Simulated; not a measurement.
# C4H6O2Sn: one molecule under many settings, part 2 of 2

Gaussian basis; the settings change from run to run. The steps go on from the part before.

## 6. wB97X-V/def2-TZVP

Set apart from the defaults: unrestricted orbitals, atoms shaken by 0.03 Å.

Contents of in.yaml:

```yaml
crystal:
  periodic: [false, false, false]
  atoms:
    - {symbol: C, position_ang: [-0.094433, -0.839068, 2.100988]}
    - {symbol: Sn, position_ang: [1.688383, 0.040637, 1.186400]}
    - {symbol: O, position_ang: [1.256358, -1.003291, -0.684932]}
    - {symbol: C, position_ang: [0.445689, -0.620509, -1.554940]}
    - {symbol: C, position_ang: [-0.357199, 0.485243, -1.574689]}
    - {symbol: C, position_ang: [-0.360583, 1.555037, -0.683423]}
    - {symbol: O, position_ang: [0.422133, 1.659773, 0.320975]}
    - {symbol: H, position_ang: [-0.875515, -0.862524, 1.329918]}
    - {symbol: H, position_ang: [-0.431171, -0.380411, 3.004485]}
    - {symbol: H, position_ang: [0.101239, -1.896521, 2.313451]}
    - {symbol: H, position_ang: [0.252543, -1.399617, -2.403329]}
    - {symbol: H, position_ang: [-1.065340, 0.607624, -2.414149]}
    - {symbol: H, position_ang: [-0.941731, 2.413474, -0.895781]}
basis:
  gaussian: {orbitals: def2-TZVP}
magnetization: {spin_polarized: true, initial_magnetization: 0}
hamiltonian: {xc: {name: wB97X-V}}
```

The run is started by

```
$ dft run in.yaml --threads 4 --pin off --events-out ev --progress --plain --max-ram 11315MiB
```

Output (excerpt; [...] marks lines left out):

```text
Functional definition: wB97X-V
  name "wB97X-V"
  cite "Mardirossian & Head-Gordon, Phys. Chem. Chem. Phys. 16, 9904 (2014) doi:10.1039/C3CP54374A"
  cite "Becke, J. Chem. Phys. 107, 8554 (1997) doi:10.1063/1.475007"
  cite "Vydrov & Van Voorhis, J. Chem. Phys. 133, 244103 (2010) doi:10.1063/1.3521275"
[...]
      + integral(e_c_pw_opposite_spin*poly(b97_u_opposite, cos0, cos1)) + vv10(b, c)
1718 factors; their error is unknown
420 factors; integrals over basis functions are off by at most 7.2e-6 eV
[...]
mean field -14171.92847528 eV, -520.8087653885 hartree, gradient 8.7e-5 eV, S^2 0.000000; 0 other end points of the search recorded, 0 dependent functions left out
reference -14171.92847293 eV, -520.8087653021 hartree; 34, 34 occupied and 238, 238 virtual orbitals, 1718 factors
Total energy: -14171.92847293 eV, -520.8087653021 hartree
```

Run time: 23 s. Hardware: 4 threads of Arm Neoverse V2, shared host; peak memory 1.6 GiB.

⟨S²⟩ 0.000.

## 7. CCSD(T)/def2-SVP

This run has unrestricted orbitals, atoms shaken by 0.15 Å, 2 DIIS vectors.

Contents of in.yaml:

```yaml
crystal:
  periodic: [false, false, false]
  atoms:
    - {symbol: C, position_ang: [0.208097, -1.086812, 2.305976]}
    - {symbol: Sn, position_ang: [1.590468, 0.047437, 1.287524]}
    - {symbol: O, position_ang: [1.181360, -1.119545, -0.691677]}
    - {symbol: C, position_ang: [0.388575, -0.593504, -1.716674]}
    - {symbol: C, position_ang: [-0.381337, 0.378438, -1.727284]}
    - {symbol: C, position_ang: [-0.304147, 1.404285, -0.496766]}
    - {symbol: O, position_ang: [0.363661, 1.203911, 0.318453]}
    - {symbol: H, position_ang: [-0.963891, -0.896411, 1.432071]}
    - {symbol: H, position_ang: [-0.514539, -0.153032, 2.907343]}
    - {symbol: H, position_ang: [0.070187, -2.065378, 2.312413]}
    - {symbol: H, position_ang: [0.152305, -1.422715, -2.389948]}
    - {symbol: H, position_ang: [-1.235538, 0.566079, -2.529649]}
    - {symbol: H, position_ang: [-0.645608, 2.222547, -0.715765]}
basis:
  gaussian: {orbitals: def2-SVP}
magnetization: {spin_polarized: true, initial_magnetization: 0}
hamiltonian: {xc: {name: HF}}
correlation: {method: ccsd_t, diis_vectors: 2}
```

The command is unchanged.

Output (excerpt; [...] marks lines left out):

```text
Functional definition: HF
  name "HF"
  cite "Fock, Z. Phys. 61, 126 (1930) doi:10.1007/BF01340294"
  parent pbe
[...]
1494 factors; integrals over basis functions are off by at most 1.2e-3 eV
[...]
mean field -14082.09692048 eV, -517.5075166396 hartree, gradient 2.4e-6 eV, S^2 0.000000; 4 other end points of the search recorded, 0 dependent functions left out
10 core orbitals not correlated: weight in the atoms' cores, before any rotation towards them, 1.000 or more for the frozen orbitals, at most 0.000 for the correlated occupied ones
reference -14082.09692048 eV, -517.5075166396 hartree; 24, 24 occupied and 106, 106 virtual orbitals, 1494 factors
second order -26.86587813 eV of doubles, -0.00000000 eV of singles
cycle   1  -27.23154319 eV  change   -3.7e-1 eV  update   1.6e-1
[...]
cycle  14  -28.33313435 eV  change   -4.5e-5 eV  update   4.1e-5
perturbative correction -1.04500876 eV, -0.0384033637 hartree
Total energy: -14111.47506359 eV, -518.5871434857 hartree
```

Wall time 3.2 min (4 threads of Arm Neoverse V2, shared host); peak memory 2.8 GiB.

⟨S²⟩ 0.000, T1 0.018.

## 8. PBEsol/def2-mTZVPP

This run has multiplicity 3, finite nuclei, a point charge of -1.00 e beside it.

Contents of in.yaml:

```yaml
crystal:
  periodic: [false, false, false]
  atoms:
    - {symbol: C, position_ang: [-0.114144, -0.860995, 2.053353]}
    - {symbol: Sn, position_ang: [1.671886, 0.061787, 1.190446]}
    - {symbol: O, position_ang: [1.281262, -0.963195, -0.705448]}
    - {symbol: C, position_ang: [0.413379, -0.636461, -1.557522]}
    - {symbol: C, position_ang: [-0.379228, 0.508547, -1.584858]}
    - {symbol: C, position_ang: [-0.297791, 1.562534, -0.677938]}
    - {symbol: O, position_ang: [0.433716, 1.657411, 0.342796]}
    - {symbol: H, position_ang: [-0.944370, -0.846116, 1.343878]}
    - {symbol: H, position_ang: [-0.414606, -0.324156, 2.957389]}
    - {symbol: H, position_ang: [0.094781, -1.898541, 2.328306]}
    - {symbol: H, position_ang: [0.283478, -1.343363, -2.388028]}
    - {symbol: H, position_ang: [-1.070330, 0.615104, -2.410031]}
    - {symbol: H, position_ang: [-0.937735, 2.432543, -0.877640]}
basis:
  gaussian: {orbitals: def2-mTZVPP, nuclear_model: gaussian, point_charges: [{charge: -1.00, position_ang: [5.471, -0.422, -0.423]}]}
magnetization: {spin_polarized: true, initial_magnetization: 2}
hamiltonian: {xc: {name: PBEsol}}
output: {forces: true}
```

The command is unchanged.

Output (excerpt; [...] marks lines left out):

```text
Functional definition: PBEsol
  name "PBEsol"
  cite "Perdew et al., Phys. Rev. Lett. 100, 136406 (2008) doi:10.1103/PhysRevLett.100.136406"
  cite "Perdew, Burke & Ernzerhof, Phys. Rev. Lett. 77, 3865 (1996) doi:10.1103/PhysRevLett.77.3865"
  parent pbesol
[...]
1763 factors; their error is unknown
[...]
mean field -14124.63628230 eV, -519.0708093523 hartree, gradient 1.9e-5 eV, S^2 2.002973; 6 other end points of the search recorded, 0 dependent functions left out
[...]
reference -14124.63633158 eV, -519.0708111632 hartree; 35, 33 occupied and 155, 157 virtual orbitals, 1763 factors
Total energy: -14124.63633158 eV, -519.0708111632 hartree
Atom 0 at    -0.114144    -0.860995     2.053353 Å, force    -0.472479    -0.376472     0.486181 eV/Å
Atom 1 at     1.671886     0.061787     1.190446 Å, force    -0.064370     0.299241    -1.579665 eV/Å
[...]
Atom 3 at     0.413379    -0.636461    -1.557522 Å, force    -1.933830     0.065398    -2.472167 eV/Å
Atom 4 at    -0.379228     0.508547    -1.584858 Å, force     0.367934    -0.105143     0.304232 eV/Å
Atom 5 at    -0.297791     1.562534    -0.677938 Å, force    -2.225933     0.656111    -2.440861 eV/Å
Atom 6 at     0.433716     1.657411     0.342796 Å, force     2.423431    -0.176998     3.294670 eV/Å
Atom 7 at    -0.944370    -0.846116     1.343878 Å, force    -0.043576     0.167935    -0.466480 eV/Å
Atom 8 at    -0.414606    -0.324156     2.957389 Å, force     0.044552     0.250885     0.239577 eV/Å
Atom 9 at     0.094781    -1.898541     2.328306 Å, force     0.207054    -0.273089     0.026995 eV/Å
Atom 10 at     0.283478    -1.343363    -2.388028 Å, force    -0.013149    -0.253122    -0.200678 eV/Å
Atom 11 at    -1.070330     0.615104    -2.410031 Å, force    -0.331120     0.024998    -0.330466 eV/Å
Atom 12 at    -0.937735     2.432543    -0.877640 Å, force    -0.197406     0.278518    -0.021540 eV/Å
Dipole moment:     0.495404    -0.220554     0.342349 e Å
```

Run time: 22 s. Hardware: 4 threads of Arm Neoverse V2, shared host; peak memory 0.7 GiB.

Largest force 4.094 eV/Å, dipole 3.08 D, ⟨S²⟩ 2.003.

## 9. B2PLYP/x2c-TZVPPall

Options: multiplicity 3, a point charge of -1.00 e beside it, relativity set to none.

Changes to in.yaml since step 8:

```diff
@@ -17,5 +17,4 @@
 basis:
-  gaussian: {orbitals: def2-mTZVPP, nuclear_model: gaussian, point_charges: [{charge: -1.00, position_ang: [5.471, -0.422, -0.423]}]}
+  gaussian: {orbitals: x2c-TZVPPall, point_charges: [{charge: -1.00, position_ang: [5.363, 0.247, -0.705]}]}
 magnetization: {spin_polarized: true, initial_magnetization: 2}
-hamiltonian: {xc: {name: PBEsol}}
-output: {forces: true}
+hamiltonian: {xc: {name: B2PLYP}, pseudopotentials: {relativity: none}}
```

Same command.

Output (excerpt; [...] marks lines left out):

```text
Functional definition: B2PLYP
  name "B2PLYP"
  cite "Grimme, J. Chem. Phys. 124, 034108 (2006) doi:10.1063/1.2148954"
  cite "Becke, Phys. Rev. A 38, 3098 (1988) doi:10.1103/PhysRevA.38.3098"
  cite "Lee, Yang & Parr, Phys. Rev. B 37, 785 (1988) doi:10.1103/PhysRevB.37.785"
[...]
2218 factors; integrals over basis functions are off by at most 1.0e-3 eV
[...]
mean field -169064.86617594 eV, -6213.0192356835 hartree, gradient 3.6e-6 eV, S^2 2.045309; 6 other end points of the search recorded, 0 dependent functions left out
24 core orbitals not correlated: weight in the atoms' cores, before any rotation towards them, 1.000 or more for the frozen orbitals, at most 0.000 for the correlated occupied ones
reference -169064.86636927 eV, -6213.0192427885 hartree; 25, 23 occupied and 281, 283 virtual orbitals, 2218 factors
second order -46.80374911 eV of doubles, -0.00000000 eV of singles
WARN: the results are in doubt because the basis set is contracted for relativity, which is off
Total energy: -169077.50338153 eV, -6213.4836444234 hartree
In doubt: the basis set is contracted for relativity, which is off
```

Wall time 1.8 min (4 threads of Arm Neoverse V2, shared host); peak memory 2.1 GiB.

⟨S²⟩ 2.045. The log holds a warning on this run.

## 10. RPA/def2-SVP

This run has unrestricted orbitals, atoms shaken by 0.08 Å, correlated electrons set to all.

Contents of in.yaml:

```yaml
crystal:
  periodic: [false, false, false]
  atoms:
    - {symbol: C, position_ang: [-0.122991, -0.826479, 2.074841]}
    - {symbol: Sn, position_ang: [1.681244, 0.176454, 1.141374]}
    - {symbol: O, position_ang: [1.295256, -0.918444, -0.568169]}
    - {symbol: C, position_ang: [0.486098, -0.636727, -1.475935]}
    - {symbol: C, position_ang: [-0.335545, 0.397471, -1.592505]}
    - {symbol: C, position_ang: [-0.135263, 1.589090, -0.789448]}
    - {symbol: O, position_ang: [0.552389, 1.702951, 0.306406]}
    - {symbol: H, position_ang: [-1.002027, -0.963078, 1.367831]}
    - {symbol: H, position_ang: [-0.493093, -0.386433, 2.878667]}
    - {symbol: H, position_ang: [0.235208, -1.816992, 2.283236]}
    - {symbol: H, position_ang: [0.202350, -1.370500, -2.418497]}
    - {symbol: H, position_ang: [-1.153611, 0.659455, -2.296209]}
    - {symbol: H, position_ang: [-0.853143, 2.299229, -1.008758]}
basis:
  gaussian: {orbitals: def2-SVP}
magnetization: {spin_polarized: true, initial_magnetization: 0}
hamiltonian: {xc: {name: HF}}
correlation: {method: rpa, electrons: all}
```

The command is unchanged.

Output:

```text
Functional definition: HF
  name "HF"
  cite "Fock, Z. Phys. 61, 126 (1930) doi:10.1007/BF01340294"
  parent pbe
  exchange = exact_x
  correlation = 0
1493 factors; integrals over basis functions are off by at most 1.1e-3 eV
mean field evaluation 1: about -14083.6264 eV, gradient 3.2e1 eV
mean field evaluation 2: about -14083.8357 eV, gradient 3.2e1 eV
mean field evaluation 4: about -14088.8887 eV, gradient 4.0e0 eV
mean field evaluation 8: about -14088.9987 eV, gradient 1.0e-1 eV
mean field evaluation 16: about -14088.6587 eV, gradient 2.1e0 eV
mean field -14088.99886261 eV, -517.7611583344 hartree, gradient 1.9e-6 eV, S^2 0.000000; 2 other end points of the search recorded, 0 dependent functions left out
reference -14088.99886261 eV, -517.7611583344 hartree; 34, 34 occupied and 106, 106 virtual orbitals, 1493 factors
Total energy: -14120.22716762 eV, -518.9087773761 hartree
```

Wall time 5.5 s (4 threads of Arm Neoverse V2, shared host); peak memory 0.5 GiB.

⟨S²⟩ 0.000.

## 11. All runs side by side

```tsv
level	charge	multiplicity	geometry	functions	energy (eV)	time
revPBE/def2-mTZVPP	-1	2	relaxed	190	-14174.915	8.5 s
B3LYP/STO-3G	0	1	shaken	63	-170554.024	2.2 s
LC-wPBE/def2-TZVP	0	3	relaxed	272	-14167.576	14 s
B97M-V/def2-TZVP	0	1	relaxed	272	-14174.377	19 s
wB97X-V/def2-TZVP	0	1	shaken	272	-14171.928	23 s
CCSD(T)/def2-SVP	0	1	shaken	140	-14111.475	3.2 min
PBEsol/def2-mTZVPP	0	3	relaxed, point charge	190	-14124.636	22 s
B2PLYP/x2c-TZVPPall	0	3	relaxed, point charge	330	-169077.503	1.8 min
RPA/def2-SVP	0	1	shaken	140	-14120.227	5.5 s
```

## 12. Summary of results

What follows sums up all 2 parts.

| quantity | value |
| --- | --- |
| runs | 9 |
| quickest | B3LYP/STO-3G, 2.2 s |
| slowest | CCSD(T)/def2-SVP, 3.2 min |

In words: The runs differ in state or geometry as well as level, so their energies can't be set against each other. Run time spans a factor of 86, from B3LYP/STO-3G to CCSD(T)/def2-SVP. The jobs differ in tasks and options as well as level. At the PBE0-D4/def2-TZVP geometry and in the same state, the sound runs without point charges leave forces up to 0.21 eV/Å (B97M-V/def2-TZVP), against 16.1 eV/Å where the atoms were moved.
